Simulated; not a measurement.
# H₂BrO (doublet): wB97M-V, B2PLYP, RPA-PBE over a scan of the distance O1–H3 along a hydrogen transfer, cc-pVDZ, part 2 of 3

Gaussian basis; cc-pVDZ, all electrons in the functionals, frozen cores in the correlation of double hybrids and RPA.

### 10 wB97M-V, 1.625 Å

File in.yaml:

```yaml
crystal:
  periodic: [false, false, false]
  atoms:
    - {symbol: O, position_ang: [-1.132673, -0.231644, 0.000000]}
    - {symbol: H, position_ang: [-1.381982, 0.694932, 0.000000]}
    - {symbol: H, position_ang: [0.492327, -0.231644, 0.000000]}
    - {symbol: Br, position_ang: [2.022327, -0.231644, 0.000000]}
basis:
  gaussian: {orbitals: cc-pVDZ}
magnetization: {spin_polarized: true, initial_magnetization: 1}
hamiltonian: {xc: {name: wB97M-V}}
output: {orbitals: {seedname: orbitals}}
```

Started as:

```console
$ dft run in.yaml --threads 1 --pin off --events-out ev --progress --plain --max-ram 2393MiB
```

Standard output (excerpt; [...] marks lines left out):

```text
Functional definition: wB97M-V
  name "wB97M-V"
  cite "Mardirossian & Head-Gordon, J. Chem. Phys. 144, 214110 (2016) doi:10.1063/1.4952647"
  cite "Becke, J. Chem. Phys. 107, 8554 (1997) doi:10.1063/1.475007"
  cite "Vydrov & Van Voorhis, J. Chem. Phys. 133, 244103 (2010) doi:10.1063/1.3521275"
  # Of w^i u^j: cxij and so on, Table III.
[...]
  gx(w, u) = 1 - cx + cx01*u + cx10*w
[...]
531 factors; integrals over basis functions are off by at most 1.5e-3 eV
115 factors; integrals over basis functions are off by at most 8.1e-6 eV
[...]
mean field -72118.01456217 eV, -2650.2881518136 hartree, gradient 3.1e-6 eV, S^2 0.752552; 1 other end points of the search recorded, 0 dependent functions left out
reference -72118.01458741 eV, -2650.2881527414 hartree; 23, 22 occupied and 28, 29 virtual orbitals, 531 factors
Total energy: -72118.01458741 eV, -2650.2881527414 hartree
```

It took 13 s on 1 thread of Arm Neoverse V2, shared host.

From the report: ⟨S²⟩ of the determinant 0.753 (pure doublet: 0.75).

From 0.960 Å: +1.082 eV.

### 11 B2PLYP, 0.892 Å

File in.yaml:

```yaml
crystal:
  periodic: [false, false, false]
  atoms:
    - {symbol: O, position_ang: [-0.949423, -0.231644, 0.000000]}
    - {symbol: H, position_ang: [-1.198732, 0.694932, 0.000000]}
    - {symbol: H, position_ang: [-0.057423, -0.231644, 0.000000]}
    - {symbol: Br, position_ang: [2.205577, -0.231644, 0.000000]}
basis:
  gaussian: {orbitals: cc-pVDZ}
magnetization: {spin_polarized: true, initial_magnetization: 1}
hamiltonian: {xc: {name: B2PLYP}}
correlation: {electrons: outside_noble_gas}
```

The command is unchanged.

Standard output (excerpt; [...] marks lines left out):

```text
Functional definition: B2PLYP
  name "B2PLYP"
  cite "Grimme, J. Chem. Phys. 124, 034108 (2006) doi:10.1063/1.2148954"
  cite "Becke, Phys. Rev. A 38, 3098 (1988) doi:10.1103/PhysRevA.38.3098"
  cite "Lee, Yang & Parr, Phys. Rev. B 37, 785 (1988) doi:10.1103/PhysRevB.37.785"
[...]
530 factors; integrals over basis functions are off by at most 1.6e-3 eV
[...]
mean field -72107.54215223 eV, -2649.9032978470 hartree, gradient 2.1e-6 eV, S^2 0.752834; 4 other end points of the search recorded, 0 dependent functions left out
15 core orbitals not correlated: weight in the atoms' cores, before any rotation towards them, 1.000 or more for the frozen orbitals, at most 0.000 for the correlated occupied ones
reference -72107.54225585 eV, -2649.9033016549 hartree; 8, 7 occupied and 28, 29 virtual orbitals, 530 factors
second order -9.58510033 eV of doubles, -0.00000000 eV of singles
Total energy: -72110.13023294 eV, -2649.9984080587 hartree
```

Wall time 6 s (1 thread of Arm Neoverse V2, shared host).

From the report: ⟨S²⟩ of the determinant 0.753 (pure doublet: 0.75).

### 12 B2PLYP, 0.960 Å

File in.yaml:

```yaml
crystal:
  periodic: [false, false, false]
  atoms:
    - {symbol: O, position_ang: [-0.966305, -0.231644, 0.000000]}
    - {symbol: H, position_ang: [-1.215614, 0.694932, 0.000000]}
    - {symbol: H, position_ang: [-0.006776, -0.231644, 0.000000]}
    - {symbol: Br, position_ang: [2.188695, -0.231644, 0.000000]}
basis:
  gaussian: {orbitals: cc-pVDZ}
magnetization: {spin_polarized: true, initial_magnetization: 1}
hamiltonian: {xc: {name: B2PLYP}}
correlation: {electrons: outside_noble_gas}
```

Launched as before.

Standard output (excerpt; [...] marks lines left out):

```text
Functional definition: B2PLYP
  name "B2PLYP"
  cite "Grimme, J. Chem. Phys. 124, 034108 (2006) doi:10.1063/1.2148954"
  cite "Becke, Phys. Rev. A 38, 3098 (1988) doi:10.1103/PhysRevA.38.3098"
  cite "Lee, Yang & Parr, Phys. Rev. B 37, 785 (1988) doi:10.1103/PhysRevB.37.785"
[...]
531 factors; integrals over basis functions are off by at most 1.4e-3 eV
[...]
mean field -72107.65049172 eV, -2649.9072792499 hartree, gradient 1.4e-6 eV, S^2 0.752852; 4 other end points of the search recorded, 0 dependent functions left out
15 core orbitals not correlated: weight in the atoms' cores, before any rotation towards them, 1.000 or more for the frozen orbitals, at most 0.000 for the correlated occupied ones
reference -72107.65059593 eV, -2649.9072830796 hartree; 8, 7 occupied and 28, 29 virtual orbitals, 531 factors
second order -9.70201984 eV of doubles, -0.00000000 eV of singles
Total energy: -72110.27014129 eV, -2650.0035495959 hartree
```

It took 6 s on 1 thread of Arm Neoverse V2, shared host.

From the report: ⟨S²⟩ of the determinant 0.753 (pure doublet: 0.75).

### 13 B2PLYP, 1.055 Å

File in.yaml:

```yaml
crystal:
  periodic: [false, false, false]
  atoms:
    - {symbol: O, position_ang: [-0.990173, -0.231644, 0.000000]}
    - {symbol: H, position_ang: [-1.239482, 0.694932, 0.000000]}
    - {symbol: H, position_ang: [0.064827, -0.231644, 0.000000]}
    - {symbol: Br, position_ang: [2.164827, -0.231644, 0.000000]}
basis:
  gaussian: {orbitals: cc-pVDZ}
magnetization: {spin_polarized: true, initial_magnetization: 1}
hamiltonian: {xc: {name: B2PLYP}}
correlation: {electrons: outside_noble_gas}
```

Launched as before.

Standard output (excerpt; [...] marks lines left out):

```text
Functional definition: B2PLYP
  name "B2PLYP"
  cite "Grimme, J. Chem. Phys. 124, 034108 (2006) doi:10.1063/1.2148954"
  cite "Becke, Phys. Rev. A 38, 3098 (1988) doi:10.1103/PhysRevA.38.3098"
  cite "Lee, Yang & Parr, Phys. Rev. B 37, 785 (1988) doi:10.1103/PhysRevB.37.785"
[...]
531 factors; integrals over basis functions are off by at most 1.5e-3 eV
[...]
mean field -72107.39725178 eV, -2649.8979728535 hartree, gradient 2.5e-6 eV, S^2 0.752891; 5 other end points of the search recorded, 0 dependent functions left out
15 core orbitals not correlated: weight in the atoms' cores, before any rotation towards them, 1.000 or more for the frozen orbitals, at most 0.000 for the correlated occupied ones
reference -72107.39735682 eV, -2649.8979767138 hartree; 8, 7 occupied and 28, 29 virtual orbitals, 531 factors
second order -9.87829018 eV of doubles, -0.00000000 eV of singles
Total energy: -72110.06449517 eV, -2649.9959922403 hartree
```

Run time: 6 s. Hardware: 1 thread of Arm Neoverse V2, shared host.

From the report: ⟨S²⟩ of the determinant 0.753 (pure doublet: 0.75).

From 0.960 Å: +0.206 eV.

### 14 B2PLYP, 1.150 Å

File in.yaml:

```yaml
crystal:
  periodic: [false, false, false]
  atoms:
    - {symbol: O, position_ang: [-1.013923, -0.231644, 0.000000]}
    - {symbol: H, position_ang: [-1.263232, 0.694932, 0.000000]}
    - {symbol: H, position_ang: [0.136077, -0.231644, 0.000000]}
    - {symbol: Br, position_ang: [2.141077, -0.231644, 0.000000]}
basis:
  gaussian: {orbitals: cc-pVDZ}
magnetization: {spin_polarized: true, initial_magnetization: 1}
hamiltonian: {xc: {name: B2PLYP}}
correlation: {electrons: outside_noble_gas}
```

Same command.

Standard output (excerpt; [...] marks lines left out):

```text
Functional definition: B2PLYP
  name "B2PLYP"
  cite "Grimme, J. Chem. Phys. 124, 034108 (2006) doi:10.1063/1.2148954"
  cite "Becke, Phys. Rev. A 38, 3098 (1988) doi:10.1103/PhysRevA.38.3098"
  cite "Lee, Yang & Parr, Phys. Rev. B 37, 785 (1988) doi:10.1103/PhysRevB.37.785"
[...]
531 factors; integrals over basis functions are off by at most 1.7e-3 eV
[...]
mean field -72106.91250498 eV, -2649.8801587372 hartree, gradient 1.6e-6 eV, S^2 0.765046; 8 other end points of the search recorded, 0 dependent functions left out
15 core orbitals not correlated: weight in the atoms' cores, before any rotation towards them, 1.000 or more for the frozen orbitals, at most 0.000 for the correlated occupied ones
reference -72106.91260526 eV, -2649.8801624226 hartree; 8, 7 occupied and 28, 29 virtual orbitals, 531 factors
second order -10.16605016 eV of doubles, -0.00000000 eV of singles
Total energy: -72109.65743881 eV, -2649.9810331949 hartree
```

Wall time 11 s (1 thread of Arm Neoverse V2, shared host).

From the report: ⟨S²⟩ of the determinant 0.765 (pure doublet: 0.75).

From 0.960 Å: +0.613 eV.

### 15 B2PLYP, 1.245 Å

File in.yaml:

```yaml
crystal:
  periodic: [false, false, false]
  atoms:
    - {symbol: O, position_ang: [-1.037673, -0.231644, 0.000000]}
    - {symbol: H, position_ang: [-1.286982, 0.694932, 0.000000]}
    - {symbol: H, position_ang: [0.207327, -0.231644, 0.000000]}
    - {symbol: Br, position_ang: [2.117327, -0.231644, 0.000000]}
basis:
  gaussian: {orbitals: cc-pVDZ}
magnetization: {spin_polarized: true, initial_magnetization: 1}
hamiltonian: {xc: {name: B2PLYP}}
correlation: {electrons: outside_noble_gas}
```

The command is unchanged.

Standard output (excerpt; [...] marks lines left out):

```text
Functional definition: B2PLYP
  name "B2PLYP"
  cite "Grimme, J. Chem. Phys. 124, 034108 (2006) doi:10.1063/1.2148954"
  cite "Becke, Phys. Rev. A 38, 3098 (1988) doi:10.1103/PhysRevA.38.3098"
  cite "Lee, Yang & Parr, Phys. Rev. B 37, 785 (1988) doi:10.1103/PhysRevB.37.785"
[...]
532 factors; integrals over basis functions are off by at most 1.8e-3 eV
[...]
mean field -72106.49686897 eV, -2649.8648843957 hartree, gradient 5.1e-6 eV, S^2 0.787586; 9 other end points of the search recorded, 0 dependent functions left out
15 core orbitals not correlated: weight in the atoms' cores, before any rotation towards them, 1.000 or more for the frozen orbitals, at most 0.000 for the correlated occupied ones
reference -72106.49696907 eV, -2649.8648880744 hartree; 8, 7 occupied and 28, 29 virtual orbitals, 532 factors
second order -10.21038454 eV of doubles, -0.00000000 eV of singles
Total energy: -72109.25377290 eV, -2649.9661987463 hartree
```

Wall time 8 s (1 thread of Arm Neoverse V2, shared host).

From the report: ⟨S²⟩ of the determinant 0.788 (pure doublet: 0.75).

From 0.960 Å: +1.016 eV.

### 16 B2PLYP, 1.340 Å

File in.yaml:

```yaml
crystal:
  periodic: [false, false, false]
  atoms:
    - {symbol: O, position_ang: [-1.061423, -0.231644, 0.000000]}
    - {symbol: H, position_ang: [-1.310732, 0.694932, 0.000000]}
    - {symbol: H, position_ang: [0.278577, -0.231644, 0.000000]}
    - {symbol: Br, position_ang: [2.093577, -0.231644, 0.000000]}
basis:
  gaussian: {orbitals: cc-pVDZ}
magnetization: {spin_polarized: true, initial_magnetization: 1}
hamiltonian: {xc: {name: B2PLYP}}
correlation: {electrons: outside_noble_gas}
```

Launched as before.

Standard output (excerpt; [...] marks lines left out):

```text
Functional definition: B2PLYP
  name "B2PLYP"
  cite "Grimme, J. Chem. Phys. 124, 034108 (2006) doi:10.1063/1.2148954"
  cite "Becke, Phys. Rev. A 38, 3098 (1988) doi:10.1103/PhysRevA.38.3098"
  cite "Lee, Yang & Parr, Phys. Rev. B 37, 785 (1988) doi:10.1103/PhysRevB.37.785"
[...]
534 factors; integrals over basis functions are off by at most 1.5e-3 eV
[...]
mean field -72106.26540187 eV, -2649.8563781366 hartree, gradient 1.8e-6 eV, S^2 0.803169; 11 other end points of the search recorded, 0 dependent functions left out
15 core orbitals not correlated: weight in the atoms' cores, before any rotation towards them, 1.000 or more for the frozen orbitals, at most 0.000 for the correlated occupied ones
reference -72106.26550203 eV, -2649.8563818174 hartree; 8, 7 occupied and 28, 29 virtual orbitals, 534 factors
second order -10.01348363 eV of doubles, -0.00000000 eV of singles
Total energy: -72108.96914261 eV, -2649.9557387761 hartree
```

It took 9.5 s on 1 thread of Arm Neoverse V2, shared host.

From the report: ⟨S²⟩ of the determinant 0.803 (pure doublet: 0.75).

From 0.960 Å: +1.301 eV.

### 17 B2PLYP, 1.435 Å

File in.yaml:

```yaml
crystal:
  periodic: [false, false, false]
  atoms:
    - {symbol: O, position_ang: [-1.085173, -0.231644, 0.000000]}
    - {symbol: H, position_ang: [-1.334482, 0.694932, 0.000000]}
    - {symbol: H, position_ang: [0.349827, -0.231644, 0.000000]}
    - {symbol: Br, position_ang: [2.069827, -0.231644, 0.000000]}
basis:
  gaussian: {orbitals: cc-pVDZ}
magnetization: {spin_polarized: true, initial_magnetization: 1}
hamiltonian: {xc: {name: B2PLYP}}
correlation: {electrons: outside_noble_gas}
```

Launched as before.

Standard output (excerpt; [...] marks lines left out):

```text
Functional definition: B2PLYP
  name "B2PLYP"
  cite "Grimme, J. Chem. Phys. 124, 034108 (2006) doi:10.1063/1.2148954"
  cite "Becke, Phys. Rev. A 38, 3098 (1988) doi:10.1103/PhysRevA.38.3098"
  cite "Lee, Yang & Parr, Phys. Rev. B 37, 785 (1988) doi:10.1103/PhysRevB.37.785"
[...]
532 factors; integrals over basis functions are off by at most 1.9e-3 eV
[...]
mean field -72106.26634645 eV, -2649.8564128495 hartree, gradient 4.2e-8 eV, S^2 0.789551; 10 other end points of the search recorded, 0 dependent functions left out
15 core orbitals not correlated: weight in the atoms' cores, before any rotation towards them, 1.000 or more for the frozen orbitals, at most 0.000 for the correlated occupied ones
reference -72106.26644670 eV, -2649.8564165335 hartree; 8, 7 occupied and 28, 29 virtual orbitals, 532 factors
second order -9.74049651 eV of doubles, -0.00000000 eV of singles
Total energy: -72108.89638076 eV, -2649.9530648275 hartree
```

Wall time 10 s (1 thread of Arm Neoverse V2, shared host).

From the report: ⟨S²⟩ of the determinant 0.790 (pure doublet: 0.75).

From 0.960 Å: +1.374 eV.

### 18 B2PLYP, 1.530 Å

File in.yaml:

```yaml
crystal:
  periodic: [false, false, false]
  atoms:
    - {symbol: O, position_ang: [-1.108923, -0.231644, 0.000000]}
    - {symbol: H, position_ang: [-1.358232, 0.694932, 0.000000]}
    - {symbol: H, position_ang: [0.421077, -0.231644, 0.000000]}
    - {symbol: Br, position_ang: [2.046077, -0.231644, 0.000000]}
basis:
  gaussian: {orbitals: cc-pVDZ}
magnetization: {spin_polarized: true, initial_magnetization: 1}
hamiltonian: {xc: {name: B2PLYP}}
correlation: {electrons: outside_noble_gas}
```

Launched as before.

Standard output (excerpt; [...] marks lines left out):

```text
Functional definition: B2PLYP
  name "B2PLYP"
  cite "Grimme, J. Chem. Phys. 124, 034108 (2006) doi:10.1063/1.2148954"
  cite "Becke, Phys. Rev. A 38, 3098 (1988) doi:10.1103/PhysRevA.38.3098"
  cite "Lee, Yang & Parr, Phys. Rev. B 37, 785 (1988) doi:10.1103/PhysRevB.37.785"
[...]
531 factors; integrals over basis functions are off by at most 1.6e-3 eV
[...]
mean field -72106.52388620 eV, -2649.8658772604 hartree, gradient 8.7e-7 eV, S^2 0.753714; 5 other end points of the search recorded, 0 dependent functions left out
15 core orbitals not correlated: weight in the atoms' cores, before any rotation towards them, 1.000 or more for the frozen orbitals, at most 0.000 for the correlated occupied ones
reference -72106.52398493 eV, -2649.8658808889 hartree; 8, 7 occupied and 28, 29 virtual orbitals, 531 factors
second order -9.28885686 eV of doubles, -0.00000000 eV of singles
Total energy: -72109.03197629 eV, -2649.9580478711 hartree
```

Run time: 7 s. Hardware: 1 thread of Arm Neoverse V2, shared host.

From the report: ⟨S²⟩ of the determinant 0.754 (pure doublet: 0.75).

From 0.960 Å: +1.238 eV.

### 19 B2PLYP, 1.625 Å

File in.yaml:

```yaml
crystal:
  periodic: [false, false, false]
  atoms:
    - {symbol: O, position_ang: [-1.132673, -0.231644, 0.000000]}
    - {symbol: H, position_ang: [-1.381982, 0.694932, 0.000000]}
    - {symbol: H, position_ang: [0.492327, -0.231644, 0.000000]}
    - {symbol: Br, position_ang: [2.022327, -0.231644, 0.000000]}
basis:
  gaussian: {orbitals: cc-pVDZ}
magnetization: {spin_polarized: true, initial_magnetization: 1}
hamiltonian: {xc: {name: B2PLYP}}
correlation: {electrons: outside_noble_gas}
```

Same command.

Standard output (excerpt; [...] marks lines left out):

```text
Functional definition: B2PLYP
  name "B2PLYP"
  cite "Grimme, J. Chem. Phys. 124, 034108 (2006) doi:10.1063/1.2148954"
  cite "Becke, Phys. Rev. A 38, 3098 (1988) doi:10.1103/PhysRevA.38.3098"
  cite "Lee, Yang & Parr, Phys. Rev. B 37, 785 (1988) doi:10.1103/PhysRevB.37.785"
[...]
531 factors; integrals over basis functions are off by at most 1.5e-3 eV
[...]
mean field -72106.74216025 eV, -2649.8738986839 hartree, gradient 1.7e-6 eV, S^2 0.753412; 5 other end points of the search recorded, 0 dependent functions left out
15 core orbitals not correlated: weight in the atoms' cores, before any rotation towards them, 1.000 or more for the frozen orbitals, at most 0.000 for the correlated occupied ones
reference -72106.74225922 eV, -2649.8739023211 hartree; 8, 7 occupied and 28, 29 virtual orbitals, 531 factors
second order -9.20935719 eV of doubles, -0.00000000 eV of singles
Total energy: -72109.22878566 eV, -2649.9652804823 hartree
```

Run time: 7 s. Hardware: 1 thread of Arm Neoverse V2, shared host.

From the report: ⟨S²⟩ of the determinant 0.753 (pure doublet: 0.75).

From 0.960 Å: +1.041 eV.

### 20 RPA-PBE, 0.892 Å

File in.yaml:

```yaml
crystal:
  periodic: [false, false, false]
  atoms:
    - {symbol: O, position_ang: [-0.949423, -0.231644, 0.000000]}
    - {symbol: H, position_ang: [-1.198732, 0.694932, 0.000000]}
    - {symbol: H, position_ang: [-0.057423, -0.231644, 0.000000]}
    - {symbol: Br, position_ang: [2.205577, -0.231644, 0.000000]}
basis:
  gaussian: {orbitals: cc-pVDZ}
magnetization: {spin_polarized: true, initial_magnetization: 1}
hamiltonian: {xc: {name: PBE}}
correlation: {method: rpa, electrons: outside_noble_gas}
```

Launched as before.

Standard output (excerpt; [...] marks lines left out):

```text
Functional definition: PBE
  name "PBE"
  cite "Perdew, Burke & Ernzerhof, Phys. Rev. Lett. 77, 3865 (1996) doi:10.1103/PhysRevLett.77.3865"
  parent pbe
[...]
530 factors; integrals over basis functions are off by at most 1.6e-3 eV
[...]
mean field -72110.90379817 eV, -2650.0268360566 hartree, gradient 1.0e-6 eV, S^2 0.750916; 11 other end points of the search recorded, 0 dependent functions left out
15 core orbitals not correlated: weight in the atoms' cores, before any rotation towards them, 1.000 or more for the frozen orbitals, at most 0.000 for the correlated occupied ones
reference -72064.78290915 eV, -2648.3319246469 hartree; 8, 7 occupied and 28, 29 virtual orbitals, 530 factors
Total energy: -72078.90801401 eV, -2648.8510126763 hartree
```

It took 12 s on 1 thread of Arm Neoverse V2, shared host.

From the report: ⟨S²⟩ of the determinant 0.751 (pure doublet: 0.75).

[end of part 2 of 3]
